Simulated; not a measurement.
# TiSe2O6: field gradients as cell or settings change, part 2 of 4

More tests of how the quadrupolar parameters of TiSe2O6 respond to changes of cell, atoms or settings. The cell is a COD entry. Its positions were relaxed in an earlier run. Planned: a check of algorithm with beta; a check of width; xy shear strain of -1 %; atom 5 (Se) moved by 0.05 Å.

DFT, PBE, plane-wave PAW, default files, scalar-relativistic, as far as a step names no other. The steps go on from the part before.

## (3) Settings changed: scf.occupations.width = 0.1

Contents of input.yaml:

```yaml
crystal:
  lattice:
    - [4.741, 0.0, 0.0]
    - [0.0, 8.2554, 0.0]
    - [-2.3732738458, 0.0, 6.3240448562]
  atoms:
    - { symbol: Ti, position: [0.5, 0.0, 0.0] }
    - { symbol: Ti, position: [0.5, 0.5, 0.5] }
    - { symbol: Se, position: [0.1305170818, 0.1372423112, 0.3282433302] }
    - { symbol: Se, position: [0.8694829182, 0.6372423112, 0.1717566698] }
    - { symbol: Se, position: [0.8694829182, 0.8627576888, 0.6717566698] }
    - { symbol: Se, position: [0.1305170818, 0.3627576888, 0.8282433302] }
    - { symbol: O, position: [0.596086108, 0.5450602716, 0.2420138768] }
    - { symbol: O, position: [0.403913892, 0.0450602716, 0.2579861232] }
    - { symbol: O, position: [0.403913892, 0.4549397284, 0.7579861232] }
    - { symbol: O, position: [0.596086108, 0.9549397284, 0.7420138768] }
    - { symbol: O, position: [0.1676680073, 0.6562047559, 0.4066402006] }
    - { symbol: O, position: [0.8323319927, 0.1562047559, 0.0933597994] }
    - { symbol: O, position: [0.8323319927, 0.3437952441, 0.5933597994] }
    - { symbol: O, position: [0.1676680073, 0.8437952441, 0.9066402006] }
    - { symbol: O, position: [0.2375960942, 0.3374285904, 0.3332287742] }
    - { symbol: O, position: [0.7624039058, 0.8374285904, 0.1667712258] }
    - { symbol: O, position: [0.7624039058, 0.6625714096, 0.6667712258] }
    - { symbol: O, position: [0.2375960942, 0.1625714096, 0.8332287742] }
kpoints:
  mp_grid: { grid: [5, 3, 4] }
scf:
  occupations: { method: fermi_dirac, width: 0.1 }
hamiltonian:
  xc: pbe
  pseudopotentials: { kind: paw }
output:
  forces: true
  stress: true
  populations: true
  efg:
    quadrupole_moments_barn: { Ti: 0.247, O: -0.02558 }
    contact_densities: true
  write_density: true
  write_potential: true
  elf: true
  volumetric_format: npy
```

Run with:

```sh
$ dft run input.yaml --threads 1 --pin off --max-ram 3072MiB --backend cpu --events-out ev --progress --plain --runs-dir out
```

What it wrote:

```text
Warning: RAYON_NUM_THREADS=1 ignored (pool sized by the plan → 1); use --threads N
Engine: dft, aarch64-unknown-linux-gnu
Pseudopotentials: kind: paw
Pseudopotential: Ti, paw, valence charge 12, recommended cutoff 420 eV (normal), Ti.paw
Pseudopotential: Se, paw, valence charge 16, recommended cutoff 420 eV (normal), Se.paw
Pseudopotential: O, paw, valence charge 6, recommended cutoff 420 eV (normal), O.paw
Functional definition: PBE
  parameter kappa = 0.804
  parameter beta = 0.06672455060314922
  exchange = pbe_x(kappa = kappa, mu = beta*pi^2/3)
  correlation = pbe_c(beta = beta)
Crystal: 18 atoms, lattice volume = 247.516 Å³
Basis set: ecut = 420 eV, 4809 PW (Γ), exchange–correlation on 64×120×96 points (8 copies of the dense FFT grid, shifted against one another)
Bands: 98, of which v1, the nominal top of the filled ones, is band 80 counted from 1 (79 counted from 0)
Symmetry: 4 space group operations
Space group: P21/c (ITA 14), of the structure as read, at distance tolerance 6.3e-5 Å
k-points: 22 of 60
Non-local potential: Ti, projectors of the file, l = 0: 3, l = 1: 2, l = 2: 3, l = 3: 1
Non-local potential: Se, projectors of the file, l = 0: 2, l = 1: 2, l = 2: 3, l = 3: 1
Non-local potential: O, projectors of the file, l = 0: 2, l = 1: 2, l = 2: 1
PAW form: soft (Blöchl's): semilocal exchange-correlation on the pseudo side does not see the compensation charge
PAW one-centre angular grid: Ti, 590 points (default); XC on 64 Gauss nodes
PAW one-centre angular grid: Se, 590 points (default); XC on 64 Gauss nodes
PAW one-centre angular grid: O, 110 points (default); XC on 64 Gauss nodes
Initial density: superposition of atomic densities (neutral atoms: chi_scale 0, normalization atom), corrected by the library's trained network
Initial wavefunctions: pseudopotential atomic-orbital guess
Functional: x = pbe(κ = 0.804, μ = 0.2195149727645171), c = pbe(β = 0.06672455060314922)
SCF iter   1: F=—  HF=-33682.265093 eV  |F-HF|=—  |Δ(HF+E_count)|=         —  Δρ=4.27e-3  dr2=5.92e-2  ethr=1.77e-3  ⟨swp⟩=5.0  Hψ=7991  notcnv=0
preconditioner: auto → Resta (q_TF=auto, 2.537 Å⁻¹)  ε∞=5.2  [insulator: Δε(μ)=2.675 eV  Ē_g=11.778 eV  σ=0.100 eV  W_gap=1.00  n_scr=70 (ndim 8)  ℏωp=24.1 eV  f_vac=0.126  D(μ)=0.00/eV (n_scr^D=0)  ε∞_Penn≈5.2]
SCF iter   2: F=—  HF=-33682.260154 eV  |F-HF|=—  |Δ(HF+E_count)|=   4.94e-3  Δρ=2.35e-3  dr2=9.42e-3  ethr=3.70e-5  ⟨swp⟩=3.0  Hψ=4503  notcnv=0  defer=54
SCF iter   3: F=—  HF=-33682.259898 eV  |F-HF|=—  |Δ(HF+E_count)|=   2.56e-4  Δρ=1.12e-3  dr2=2.88e-3  ethr=5.89e-6  ⟨swp⟩=2.0  Hψ=3246  notcnv=0  defer=54
SCF iter   4: F=—  HF=-33682.260322 eV  |F-HF|=—  |Δ(HF+E_count)|=   4.24e-4  Δρ=5.62e-4  dr2=9.42e-4  ethr=1.80e-6  ⟨swp⟩=2.5  Hψ=3583  notcnv=0  defer=54
SCF iter   5: F=—  HF=-33682.260364 eV  |F-HF|=—  |Δ(HF+E_count)|=   4.25e-5  Δρ=1.59e-4  dr2=1.04e-4  ethr=5.89e-7  ⟨swp⟩=2.0  Hψ=2828  notcnv=0  defer=54
SCF iter   6: F=—  HF=-33682.260398 eV  |F-HF|=—  |Δ(HF+E_count)|=   3.38e-5  Δρ=8.33e-5  dr2=2.30e-5  ethr=6.50e-8  ⟨swp⟩=2.0  Hψ=2913  notcnv=0  defer=54
SCF iter   7: F=—  HF=-33682.260425 eV  |F-HF|=—  |Δ(HF+E_count)|=   2.73e-5  Δρ=2.80e-5  dr2=2.94e-6  ethr=1.44e-8  ⟨swp⟩=2.0  Hψ=2965  notcnv=0  defer=53
SCF iter   8: F=—  HF=-33682.260428 eV  |F-HF|=—  |Δ(HF+E_count)|=   2.22e-6  Δρ=9.95e-6  dr2=3.02e-7  ethr=1.84e-9  ⟨swp⟩=2.0  Hψ=2914  notcnv=0  defer=51
SCF iter   9: F=-33682.260428 eV  HF=-33682.260428 eV  |F-HF|=3.30e-9  |Δ(HF+E_count)|=   3.04e-7  Δρ=4.80e-6  dr2=5.34e-8  ethr=6.25e-11  ⟨swp⟩=13.0  Hψ=14105  notcnv=0
SCF 1 converged in 9 iterations: F = -33682.260428 eV  dr2 = 5.34e-8
SCF converged after 9 iterations
Free energy (F): -33682.260428 eV
Harris-Foulkes:  -33682.260428 eV  (|F-HF|=3.30e-9)
Internal energy: -33682.260423 eV  (E = F + TS)
E sigma→0 (E₀):  -33682.260426 eV
Entropy (-TS):   -0.000005 eV (-0.000 meV/atom)
Fermi energy:    6.668291 eV
--- Per-component energies (eV) ---
  E_band       = -2436.143379
  E_kinetic    = 3109.068726
  E_local      = -18003.701012  (includes V_loc(G=0)·N_el)
  E_nonlocal   = -1769.168380
  E_hartree    = 7953.890142
  E_xc         = -1490.294720
  E_vxc        = -1757.657084  (∫ρ·V_xc dr)
  E_paw        = -11652.430808  (= ΣΔE_a)
  E_vpaw       = 77.503586  (= ΣTr[D̂ρ^β])
  E_aug_tail   = 0.027283  (compensation charges beyond the density's cutoff)
  E_ewald      = -11829.651655
  E_smearing   = -0.000005  (= −TS)
  E_closure    = -0.000000  (closes the sum)
  Σ components = -33682.260428   (vs F -33682.260428, Δ=0.00e0)
--- Forces (eV/Å), atoms counted from 1 ---
  atom   1  Ti     0.00000000     0.00000000     0.00000000
  atom   2  Ti    -0.00000000     0.00000000     0.00000000
  atom   3  Se    -0.00111782    -0.01343110     0.01840280
  atom   4  Se     0.00111782    -0.01343110    -0.01840280
  atom   5  Se     0.00111782     0.01343110    -0.01840280
  atom   6  Se    -0.00111782     0.01343110     0.01840280
  atom   7  O     -0.00573028     0.00605151     0.00977741
  atom   8  O      0.00573028     0.00605151    -0.00977741
  atom   9  O      0.00573028    -0.00605151    -0.00977741
  atom  10  O     -0.00573028    -0.00605151     0.00977741
  atom  11  O     -0.00336478     0.00909734     0.00846496
  atom  12  O      0.00336478     0.00909734    -0.00846496
  atom  13  O      0.00336478    -0.00909734    -0.00846496
  atom  14  O     -0.00336478    -0.00909734     0.00846496
  atom  15  O      0.00530473     0.01349869     0.00847693
  atom  16  O     -0.00530473     0.01349869    -0.00847693
  atom  17  O     -0.00530473    -0.01349869    -0.00847693
  atom  18  O      0.00530473    -0.01349869     0.00847693
  max |Σ_I F_I| component: 1.73e-18 eV/Å
--- Stress (GPa, compression-positive) ---
        4.016385       0.000000       0.837725
        0.000000       4.581835       0.000000
        0.837725       0.000000       3.644131
  P = ⅓ Tr σ = 4.0808 GPa (40.808 kbar)
--- PAW observables at the nuclei: V_zz in 10²¹ V/m², potentials from the cell's mean, atoms counted from 1 ---
  atom   1  Ti V_zz =    +2.622683   η = 0.6088   by run symmetry: allowed   C_q = +15.6638 MHz
            electrostatic potential = -2523.590475 V   contact ρ = 56791.921421 e/Å³
  atom   2  Ti V_zz =    +2.622683   η = 0.6088   by run symmetry: allowed   C_q = +15.6638 MHz
            electrostatic potential = -2523.590475 V   contact ρ = 56791.921421 e/Å³
  atom   3  Se V_zz =   -32.842129   η = 0.0940   by run symmetry: allowed
            electrostatic potential = -4705.032866 V   contact ρ = 262906.838953 e/Å³
  atom   4  Se V_zz =   -32.842129   η = 0.0940   by run symmetry: allowed
            electrostatic potential = -4705.032866 V   contact ρ = 262906.838953 e/Å³
  atom   5  Se V_zz =   -32.842129   η = 0.0940   by run symmetry: allowed
            electrostatic potential = -4705.032866 V   contact ρ = 262906.838953 e/Å³
  atom   6  Se V_zz =   -32.842129   η = 0.0940   by run symmetry: allowed
            electrostatic potential = -4705.032866 V   contact ρ = 262906.838953 e/Å³
  atom   7  O  V_zz =   +13.431667   η = 0.1330   by run symmetry: allowed   C_q = -8.3078 MHz
            electrostatic potential = -621.138471 V   contact ρ = 2158.920560 e/Å³
  atom   8  O  V_zz =   +13.431667   η = 0.1330   by run symmetry: allowed   C_q = -8.3078 MHz
            electrostatic potential = -621.138471 V   contact ρ = 2158.920560 e/Å³
  atom   9  O  V_zz =   +13.431667   η = 0.1330   by run symmetry: allowed   C_q = -8.3078 MHz
            electrostatic potential = -621.138471 V   contact ρ = 2158.920560 e/Å³
  atom  10  O  V_zz =   +13.431667   η = 0.1330   by run symmetry: allowed   C_q = -8.3078 MHz
            electrostatic potential = -621.138471 V   contact ρ = 2158.920560 e/Å³
  atom  11  O  V_zz =   +13.248422   η = 0.1426   by run symmetry: allowed   C_q = -8.1944 MHz
            electrostatic potential = -621.154164 V   contact ρ = 2159.349911 e/Å³
  atom  12  O  V_zz =   +13.248422   η = 0.1426   by run symmetry: allowed   C_q = -8.1944 MHz
            electrostatic potential = -621.154164 V   contact ρ = 2159.349911 e/Å³
  atom  13  O  V_zz =   +13.248422   η = 0.1426   by run symmetry: allowed   C_q = -8.1944 MHz
            electrostatic potential = -621.154164 V   contact ρ = 2159.349911 e/Å³
  atom  14  O  V_zz =   +13.248422   η = 0.1426   by run symmetry: allowed   C_q = -8.1944 MHz
            electrostatic potential = -621.154164 V   contact ρ = 2159.349911 e/Å³
  atom  15  O  V_zz =   +13.180370   η = 0.1064   by run symmetry: allowed   C_q = -8.1523 MHz
            electrostatic potential = -621.022998 V   contact ρ = 2158.592222 e/Å³
  atom  16  O  V_zz =   +13.180370   η = 0.1064   by run symmetry: allowed   C_q = -8.1523 MHz
            electrostatic potential = -621.022998 V   contact ρ = 2158.592222 e/Å³
  atom  17  O  V_zz =   +13.180370   η = 0.1064   by run symmetry: allowed   C_q = -8.1523 MHz
            electrostatic potential = -621.022998 V   contact ρ = 2158.592222 e/Å³
  atom  18  O  V_zz =   +13.180370   η = 0.1064   by run symmetry: allowed   C_q = -8.1523 MHz
            electrostatic potential = -621.022998 V   contact ρ = 2158.592222 e/Å³
--- Band table (eV; the first three rows and the last of 22) ---
  k-point 0: bands = ["-51.2379", "-51.2379", "-43.6033", "-43.6032", "-43.6032", "-43.6032", "-43.5967", "-43.5967", "-43.5967", "-43.5967", "-43.4756", "-43.4755", "-43.4754", "-43.4754", "-43.4681", "-43.4681", "-43.4681", "-43.4681", "-43.4144", "-43.4144", "-43.4143", "-43.4143", "-27.5954", "-27.5948", "-27.4769", "-27.4764", "-27.4417", "-27.4413", "-14.9511", "-14.5437", "-14.5310", "-14.4733", "-12.4255", "-12.0546", "-12.0381", "-11.9369", "-11.9024", "-11.8246", "-11.7642", "-11.7604", "-5.3090", "-5.2613", "-4.8299", "-4.6653", "-0.7478", "-0.7248", "-0.4136", "-0.3824", "-0.0984", "0.0044", "0.3053", "0.3367", "0.5920", "0.7052", "0.8081", "1.8018", "1.9583", "2.1902", "2.4230", "2.6892", "2.8971", "3.0280", "3.1338", "3.2019", "3.5000", "3.5542", "3.6643", "3.8395", "3.8996", "4.0892", "4.3973", "4.4946", "4.5503", "4.5766", "4.6466", "4.6490", "4.8147", "5.0382", "5.2701", "5.2811", "7.9275", "8.3302", "8.4433", "8.5205", "8.6440", "8.8195", "9.8442", "9.9546", "10.1848", "10.2976", "11.0014", "11.1723", "11.1752", "11.2726", "11.5521", "11.9842", "12.2727", "12.6892"]
  k-point 1: bands = ["-51.2379", "-51.2379", "-43.6033", "-43.6032", "-43.6032", "-43.6032", "-43.5967", "-43.5967", "-43.5967", "-43.5967", "-43.4755", "-43.4755", "-43.4754", "-43.4754", "-43.4681", "-43.4681", "-43.4681", "-43.4681", "-43.4144", "-43.4144", "-43.4143", "-43.4143", "-27.5953", "-27.5949", "-27.4769", "-27.4765", "-27.4416", "-27.4414", "-14.8904", "-14.5633", "-14.5401", "-14.5228", "-12.3464", "-12.0462", "-12.0129", "-11.9821", "-11.8824", "-11.8459", "-11.8016", "-11.7859", "-5.2292", "-5.1970", "-4.8753", "-4.7590", "-0.6892", "-0.6319", "-0.4317", "-0.2368", "-0.0844", "-0.0140", "0.0684", "0.5129", "0.5434", "0.7232", "0.8670", "1.4124", "2.0118", "2.1790", "2.4338", "2.6539", "2.8674", "3.1361", "3.1734", "3.4071", "3.4564", "3.4628", "3.6780", "3.7556", "3.8718", "3.9998", "4.3573", "4.3969", "4.4799", "4.4980", "4.6139", "4.7821", "4.9686", "5.1216", "5.1670", "5.3438", "8.0792", "8.3715", "8.5067", "8.5308", "8.6175", "8.7238", "9.8054", "9.8863", "10.3007", "10.3521", "10.9279", "11.1294", "11.2246", "11.2280", "11.6156", "11.8323", "12.2561", "12.5753"]
  k-point 2: bands = ["-51.2379", "-51.2379", "-43.6033", "-43.6033", "-43.6032", "-43.6032", "-43.5967", "-43.5967", "-43.5967", "-43.5967", "-43.4755", "-43.4755", "-43.4755", "-43.4755", "-43.4681", "-43.4681", "-43.4681", "-43.4681", "-43.4144", "-43.4144", "-43.4143", "-43.4143", "-27.5951", "-27.5951", "-27.4767", "-27.4767", "-27.4415", "-27.4415", "-14.7341", "-14.7341", "-14.5326", "-14.5326", "-12.1712", "-12.1712", "-11.9793", "-11.9793", "-11.8647", "-11.8647", "-11.8351", "-11.8351", "-5.0953", "-5.0953", "-4.9322", "-4.9322", "-0.5706", "-0.5706", "-0.3459", "-0.3459", "-0.0472", "-0.0472", "0.3237", "0.3237", "0.5889", "0.5889", "1.0391", "1.0391", "2.1148", "2.1148", "2.5741", "2.5741", "2.8229", "2.8229", "3.4109", "3.4109", "3.4373", "3.4373", "3.8558", "3.8558", "3.9736", "3.9736", "4.1468", "4.1468", "4.5150", "4.5150", "4.6004", "4.6004", "5.1315", "5.1315", "5.3003", "5.3003", "8.3465", "8.3465", "8.4512", "8.4512", "8.6912", "8.6912", "9.7896", "9.7896", "10.5637", "10.5637", "10.7751", "10.7751", "11.2152", "11.2152", "11.7538", "11.7538", "12.3670", "12.3670"]
  k-point 21: bands = ["-51.2378", "-51.2378", "-43.6032", "-43.6032", "-43.6032", "-43.6032", "-43.5967", "-43.5967", "-43.5967", "-43.5967", "-43.4755", "-43.4755", "-43.4754", "-43.4754", "-43.4681", "-43.4681", "-43.4681", "-43.4681", "-43.4144", "-43.4144", "-43.4143", "-43.4143", "-27.5951", "-27.5950", "-27.4770", "-27.4770", "-27.4426", "-27.4424", "-14.6753", "-14.6086", "-14.5335", "-14.4750", "-12.3086", "-12.2421", "-12.0338", "-11.9921", "-11.9656", "-11.9580", "-11.7953", "-11.7847", "-5.3075", "-5.2300", "-4.8801", "-4.7866", "-0.7544", "-0.6728", "-0.3559", "-0.3468", "0.0132", "0.2047", "0.2843", "0.4451", "0.5396", "0.6418", "1.1575", "1.3465", "2.3116", "2.4287", "2.6066", "2.6986", "2.8661", "3.0931", "3.2256", "3.3422", "3.5141", "3.6471", "3.7771", "3.8852", "3.9844", "4.0560", "4.2533", "4.3005", "4.3570", "4.4615", "4.5978", "4.7286", "4.7798", "4.8856", "4.9897", "5.0586", "8.0752", "8.0912", "8.5419", "8.5564", "8.8231", "8.8911", "9.8382", "9.9961", "10.4346", "10.5044", "10.7784", "10.8875", "11.0391", "11.2223", "11.6009", "11.8050", "12.2057", "12.3703"]
--- Löwdin populations: 18 sites ---
  site symbol       q [e]
     0     Ti     10.6580
     1     Ti     10.6580
     2     Se     14.3548
     3     Se     14.3548
     4     Se     14.3548
     5     Se     14.3548
     6      O      6.6953
     7      O      6.6953
     8      O      6.6953
     9      O      6.6953
    10      O      6.6830
    11      O      6.6830
    12      O      6.6830
    13      O      6.6830
    14      O      6.6798
    15      O      6.6798
    16      O      6.6798
    17      O      6.6798
  spilling = 0.006449 (of n_electrons = 160.000000)
```

Run time: 55 s. Hardware: 1 thread of an Arm CPU, shared host; peak memory 0.79 GiB.

State: gap on the mesh 2.58 eV, largest force 0.023 eV/Å, pressure 4.1 GPa.

Against step 1 (V_zz in 10²¹ V/m²):

```
site          atoms  V_zz, PBE relaxed  V_zz, width 0.1  η, PBE relaxed  η, width 0.1
  Ti           1, 2               2.62             2.62            0.61          0.61
  Se     3, 4, 5, …              -32.8            -32.8            0.09          0.09
  O7     7, 8, 9, …              13.43            13.43            0.13          0.13
 O11  11, 12, 13, …              13.25            13.25            0.14          0.14
 O15  15, 16, 17, …              13.18            13.18            0.11          0.11
```

The sizes of the gradients above 0.15 moved by less than 0.1 % at any site. The free energy stayed within 0.1 meV/atom.

Density in a lattice plane of the grid's cell (edges 4.74 and 8.26 Å, at 0.167 of the third edge), which holds Se and O.

Ten even steps from '0' (0.01 e/Å³) to '9' (32.73 e/Å³):
```
00000000000000
00000000000000
00000000001210
00000000001100
00000000000000
00000000000011
00000000000395
00000000000153
00000000100000
00000000000000
00000000000000
00000000000000
00000000000000
00000000000000
00000000000000
00000000000000
00000000000000
00000000000000
00000000000000
00000000000000
```
Columns run along the first of these edges and rows up along the second, over one cell in 14 and 20 even steps from the bottom left corner. Atoms in the plane (fractional): Se at (0.87, 0.64), O at (0.76, 0.84).

ELF in the same plane.

Ten even steps from '0' (0.00) to '9' (0.87):
```
00036641014541
20001100389997
40000002897599
30000002797687
31000000257875
75200000125656
87300156546424
98300489876557
96100699986689
51000489985356
00000048874110
13431002331000
14553000000000
01342000001210
21110000025775
63210000038998
85324552038988
64347985116887
32269995101454
00269973100000
```
Columns run along the first of these edges and rows up along the second, over one cell in 14 and 20 even steps from the bottom left corner. Atoms in the plane (fractional): Se at (0.87, 0.64), O at (0.76, 0.84).

Both are smooth fields of the valence electrons: close to the nuclei they are not physical.

Outside the cores ELF peaks at 0.96 beside Se, off the lines to its neighbours, 0.9 Å from Se; 0.88 beside O, off the lines to its neighbours, 0.6 Å from O.

[end of part 2 of 4]
